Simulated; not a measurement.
# CaMg: a line through a two-coordinate scan

Aim: follow the energy of CaMg (Pm-3m, No. 221; 2 atoms in the cell) along one coordinate, volume per atom, with the other held at c/a of the conventional cell = 0.933.

Program: an electronic-structure code. Level of theory: DFT PBEsol, scalar-relativistic, plane waves, PAW. These are calculated values, not measurements.

26 further runs of the same task are left out: 26 set aside as unsound or not needed.

### Step 1. The system as given

Symmetry: Pm-3m, No. 221, cubic system. Conventional cell: a = 3.924 Å, b = 3.924 Å, c = 3.924 Å, α = 90.00°, β = 90.00°, γ = 90.00°. Around Ca (site symmetry m-3m) lie 8 Mg at 3.40 Å. Mg (site symmetry m-3m) is surrounded by 8 Ca at 3.40 Å.

Structure file:

```xyz
2
Lattice="3.9238 0.0000 0.0000 0.0000 3.9238 0.0000 0.0000 0.0000 3.9238" Properties=species:S:1:pos:R:3 pbc="T T T"
Ca    0.0000    0.0000    0.0000
Mg    1.9619    1.9619    1.9619
```

It goes back to an entry of the Materials Project, which need not be the stable form.

This cell was relaxed beforehand with the same method: volume 30.21 Å³/atom, gap on the mesh none (metal).

### Step 2. The scan

The energy is mapped over volume and the cell's shape.

The axes are (1) volume per atom: 7 values from 25.37 to 35.04 Å³; (2) c/a of the conventional cell: 9 values from 0.870 to 1.518.

Nothing else is relaxed (symmetry fixes all fractional coordinates). Energies count from the relaxed crystal. Points are written as (first, second).

### Step 3. Point (25.37 Å³, 0.933)

File input.yaml:

```yaml
crystal:
  lattice:
    - [3.7890649839, 0.0, 0.0]
    - [0.0, 3.7890649839, 0.0]
    - [0.0, 0.0, 3.534439817]
  atoms:
    - { symbol: Ca, position: [0.0, 0.0, 0.0] }
    - { symbol: Mg, position: [0.5, 0.5, 0.5] }
basis:
  ecutwfc: 520.0
kpoints:
  mp_grid: { grid: [12, 12, 12] }
hamiltonian:
  xc: pbesol
scf:
  occupations: { method: gaussian, width: 0.15 }
output:
  forces: true
  stress: true
  eigenvalues: true
  write_density: true
  write_potential: true
  elf: true
  volumetric_format: npy
```

Launch:

```bash
$ dft run input.yaml --threads 1 --pin off --max-ram 2048MiB --backend cpu --events-out ev --progress --plain --runs-dir out
```

Log, shortened:

```text
Warning: RAYON_NUM_THREADS=1 ignored (pool sized by the plan → 1); use --threads N
[...]
Pseudopotentials: kind: paw
Pseudopotential: Ca, paw, valence charge 10, recommended cutoff 420 eV (normal), Ca.paw
Pseudopotential: Mg, paw, valence charge 10, recommended cutoff 420 eV (normal), Mg.paw
Functional definition: PBEsol
[...]
Crystal: 2 atoms, lattice volume = 50.744 Å³
Basis set: ecut = 520 eV, 1353 PW (Γ), exchange–correlation on 60×60×54 points (8 copies of the dense FFT grid, shifted against one another)
Bands: 14, of which v1, the nominal top of the filled ones, is band 10 counted from 1 (9 counted from 0)
Symmetry: 16 space group operations
Space group: P4/mmm (ITA 123), of the structure as read, at distance tolerance 3.7e-5 Å
k-points: 196 of 1728
[...]
SCF iter   1: F=—  HF=-3705.797852 eV  |F-HF|=—  |Δ(HF+E_count)|=         —  Δρ=2.67e-3  dr2=3.67e-3  ethr=1.77e-3  ⟨swp⟩=5.8  Hψ=16402  notcnv=0
[...]
SCF iter   6: F=-3705.795947 eV  HF=-3705.795947 eV  |F-HF|=3.39e-9  |Δ(HF+E_count)|=   2.34e-9  Δρ=2.46e-6  dr2=3.01e-9  ethr=6.72e-11  ⟨swp⟩=5.2  Hψ=14662  notcnv=0
the search or the solves at the SCF's close seem to have found levels that the self-consistency loop had missed (the run counts 1). By its estimate they hold under 1e-12 electrons; where the run keeps them, the occupations were computed again with them
[...]
SCF converged after 6 iterations
Free energy (F): -3705.795947 eV
[...]
E sigma→0 (E₀):  -3705.787519 eV
Entropy (-TS):   -0.016857 eV (-8.428 meV/atom)
Fermi energy:    6.896614 eV
[...]
--- Forces (eV/Å), atoms counted from 1 ---
  atom   1  Ca    -0.00000000    -0.00000000     0.00000000
  atom   2  Mg     0.00000000     0.00000000     0.00000000
[...]
--- Stress (GPa, compression-positive) ---
        5.969103       0.000000       0.000000
        0.000000       5.969103       0.000000
        0.000000       0.000000       7.128764
  P = ⅓ Tr σ = 6.3557 GPa (63.557 kbar)
--- Band table (eV; the first three rows and the last of 196) ---
  k-point 0: bands = ["-68.2451", "-35.1893", "-35.1893", "-35.1857", "-33.9034", "-14.9794", "-14.9794", "-14.9521", "1.2529", "7.6780", "7.8479", "11.0877", "11.3005", "11.3005"]
[...]
```

It took 4.8 s on 1 thread of AMD EPYC 9R45 (Zen 5), shared host; peak memory 0.53 GiB.

Density in a lattice plane of the grid's cell (edges 3.79 and 3.53 Å, at 0.000 of the third edge), which holds Ca.

Ten even steps from '0' (0.06 e/Å³) to '9' (6.95 e/Å³):
```
987531000000000000013578
765320000000000000002356
432110000000000000001123
111000000000000000000011
000000000000000000000000
000000000000000000000000
000000000000000000000000
000000000000000000000000
000000000000000000000000
000000000000000000000000
000000000000000000000000
000000000000000000000000
000000000000000000000000
111000000000000000000011
432110000000000000001123
765320000000000000002356
987531000000000000013578
998531000000000000013589
```
Columns run along the first of these edges and rows up along the second, over one cell in 24 and 18 even steps from the bottom left corner. Atoms in the plane (fractional): Ca at (0.00, 0.00).

ELF in the same plane.

Values, 12 rows by 12 columns:
```
0.81 0.84 0.81 0.36 0.06 0.14 0.24 0.14 0.06 0.36 0.81 0.84
0.84 0.83 0.65 0.18 0.09 0.25 0.38 0.25 0.09 0.18 0.65 0.83
0.58 0.48 0.23 0.09 0.20 0.45 0.55 0.45 0.20 0.09 0.23 0.48
0.08 0.06 0.07 0.17 0.43 0.63 0.68 0.63 0.43 0.17 0.07 0.06
0.06 0.09 0.18 0.40 0.61 0.71 0.74 0.71 0.61 0.40 0.18 0.09
0.12 0.16 0.30 0.52 0.67 0.74 0.77 0.74 0.67 0.52 0.30 0.16
0.06 0.09 0.18 0.40 0.61 0.71 0.74 0.71 0.61 0.40 0.18 0.09
0.08 0.06 0.07 0.17 0.43 0.63 0.68 0.63 0.43 0.17 0.07 0.06
0.58 0.48 0.23 0.09 0.20 0.45 0.55 0.45 0.20 0.09 0.23 0.48
0.84 0.83 0.65 0.18 0.09 0.25 0.38 0.25 0.09 0.18 0.65 0.83
0.81 0.84 0.81 0.36 0.06 0.14 0.24 0.14 0.06 0.36 0.81 0.84
0.75 0.82 0.83 0.45 0.06 0.10 0.19 0.10 0.06 0.45 0.83 0.82
```
Columns run along the first of these edges and rows up along the second, over one cell in 12 and 12 even steps from the bottom left corner. Atoms in the plane (fractional): Ca at (0.00, 0.00).

Both are smooth fields of the valence electrons: close to the nuclei they are not physical.

Outside the cores ELF peaks at 0.77 between the atoms, 1.9 Å from Mg.

On the map this point reads 88 meV/atom.

### Step 4. The run at (26.98 Å³, 0.933)

File input.yaml:

```yaml
crystal:
  lattice:
    - [3.8676208891, 0.0, 0.0]
    - [0.0, 3.8676208891, 0.0]
    - [0.0, 0.0, 3.6077167654]
  atoms:
    - { symbol: Ca, position: [0.0, 0.0, 0.0] }
    - { symbol: Mg, position: [0.5, 0.5, 0.5] }
basis:
  ecutwfc: 520.0
kpoints:
  mp_grid: { grid: [12, 12, 12] }
hamiltonian:
  xc: pbesol
scf:
  occupations: { method: gaussian, width: 0.15 }
output:
  forces: true
  stress: true
  eigenvalues: true
```

Launch:

```bash
$ dft run input.yaml --threads 1 --pin off --max-ram 2048MiB --backend cpu --events-out ev --progress --plain --runs-dir out
```

Log, shortened:

```text
[...]
SCF converged after 6 iterations
Free energy (F): -3705.895970 eV
[...]
E sigma→0 (E₀):  -3705.887415 eV
Entropy (-TS):   -0.017110 eV (-8.555 meV/atom)
Fermi energy:    6.365366 eV
[...]
--- Forces (eV/Å), atoms counted from 1 ---
  atom   1  Ca     0.00000000     0.00000000     0.00000000
  atom   2  Mg     0.00000000    -0.00000000     0.00000000
[...]
--- Stress (GPa, compression-positive) ---
        3.316882       0.000000       0.000000
        0.000000       3.316882       0.000000
        0.000000       0.000000       4.477802
  P = ⅓ Tr σ = 3.7039 GPa (37.039 kbar)
--- Band table (eV; the first three rows and the last of 196) ---
  k-point 0: bands = ["-68.8772", "-35.8208", "-35.8208", "-35.8177", "-34.5892", "-15.6613", "-15.6613", "-15.6398", "0.8762", "7.2075", "7.3609", "10.3958", "10.5143", "10.5143"]
[...]
```

It took 3.4 s on 1 thread of AMD EPYC 9R45 (Zen 5), shared host; peak memory 0.55 GiB.

That is 38 meV/atom from the zero.

### Step 5. Changed: ecutwfc 18.4 Ry

Changes to input.yaml since step 4:

```diff
@@ -9,3 +9,3 @@
 basis:
-  ecutwfc: 520.0
+  ecutwfc: "18.4 Ry"
 kpoints:
@@ -18,3 +18,3 @@
   forces: true
+  eigenvalues: true
   stress: true
-  eigenvalues: true
```

Launch:

```bash
$ dft run input.yaml --threads 1 --pin off --max-ram 2048MiB --backend cpu --events-out ev --progress --plain --runs-dir out
```

Log, shortened:

```text
Warning: basis.ecutwfc = 250.34475346308957 eV is below the records' recommended 420 eV, and the density's cutoff is lower with it unless basis.ecutrho_ratio is high enough to keep the records' density cutoff: compare with a run at a higher cutoff
Warning: RAYON_NUM_THREADS=1 ignored (pool sized by the plan → 1); use --threads N
[...]
Pseudopotentials: kind: paw
Pseudopotential: Ca, paw, valence charge 10, recommended cutoff 420 eV (normal), Ca.paw
Pseudopotential: Mg, paw, valence charge 10, recommended cutoff 420 eV (normal), Mg.paw
Functional definition: PBEsol
[...]
Crystal: 2 atoms, lattice volume = 53.966 Å³
Basis set: ecut = 250.34475346308957 eV, 477 PW (Γ), exchange–correlation on 40×40×40 points (8 copies of the dense FFT grid, shifted against one another)
Bands: 14, of which v1, the nominal top of the filled ones, is band 10 counted from 1 (9 counted from 0)
Symmetry: 16 space group operations
Space group: P4/mmm (ITA 123), of the structure as read, at distance tolerance 3.8e-5 Å
k-points: 196 of 1728
[...]
SCF iter   1: F=—  HF=-3705.515718 eV  |F-HF|=—  |Δ(HF+E_count)|=         —  Δρ=8.03e-3  dr2=1.55e-2  ethr=1.77e-3  ⟨swp⟩=5.5  Hψ=16772  notcnv=0
[...]
SCF iter   6: F=-3705.506223 eV  HF=-3705.506223 eV  |F-HF|=1.60e-9  |Δ(HF+E_count)|=   1.25e-7  Δρ=4.55e-6  dr2=1.30e-8  ethr=5.00e-10  ⟨swp⟩=5.3  Hψ=12483  notcnv=0
[...]
SCF converged after 6 iterations
Free energy (F): -3705.506223 eV
[...]
E sigma→0 (E₀):  -3705.497808 eV
Entropy (-TS):   -0.016829 eV (-8.414 meV/atom)
Fermi energy:    6.378977 eV
[...]
--- Forces (eV/Å), atoms counted from 1 ---
  atom   1  Ca    -0.00000000     0.00000000     0.00000000
  atom   2  Mg     0.00000000    -0.00000000     0.00000000
[...]
--- Stress (GPa, compression-positive) ---
        3.316148       0.000000       0.000000
        0.000000       3.316148       0.000000
        0.000000       0.000000       4.471965
  P = ⅓ Tr σ = 3.7014 GPa (37.014 kbar)
--- Band table (eV; the first three rows and the last of 196) ---
  k-point 0: bands = ["-69.0530", "-35.9901", "-35.9765", "-35.9765", "-34.6901", "-15.7227", "-15.7227", "-15.7115", "0.8795", "7.2680", "7.4044", "10.5101", "10.5192", "10.5192"]
[...]
```

Wall time 1.6 s (1 thread of AMD EPYC 9R45 (Zen 5), shared host); peak memory 0.43 GiB.

```tsv
run	ending	energy change	pressure (GPa)	gap (eV)	force (eV/Å)	cycles	time
step 4	converged	0	3.7	0.00	0.00	6	3.4 s
variant	converged	+194.9 meV/atom	3.7	0.00	0.00	6	1.6 s
```

Changing the cutoff moves the energy by +194.9 meV/atom. The lower cutoff gives the higher energy: the smaller basis describes the state less well. The log warns that the cutoff is under what these potentials recommend, so the shift is basis error. Cost: 1.6 s against 3.4 s. These settings are too coarse to quote as the system's properties.

(Part 1 of 2 ends here.)
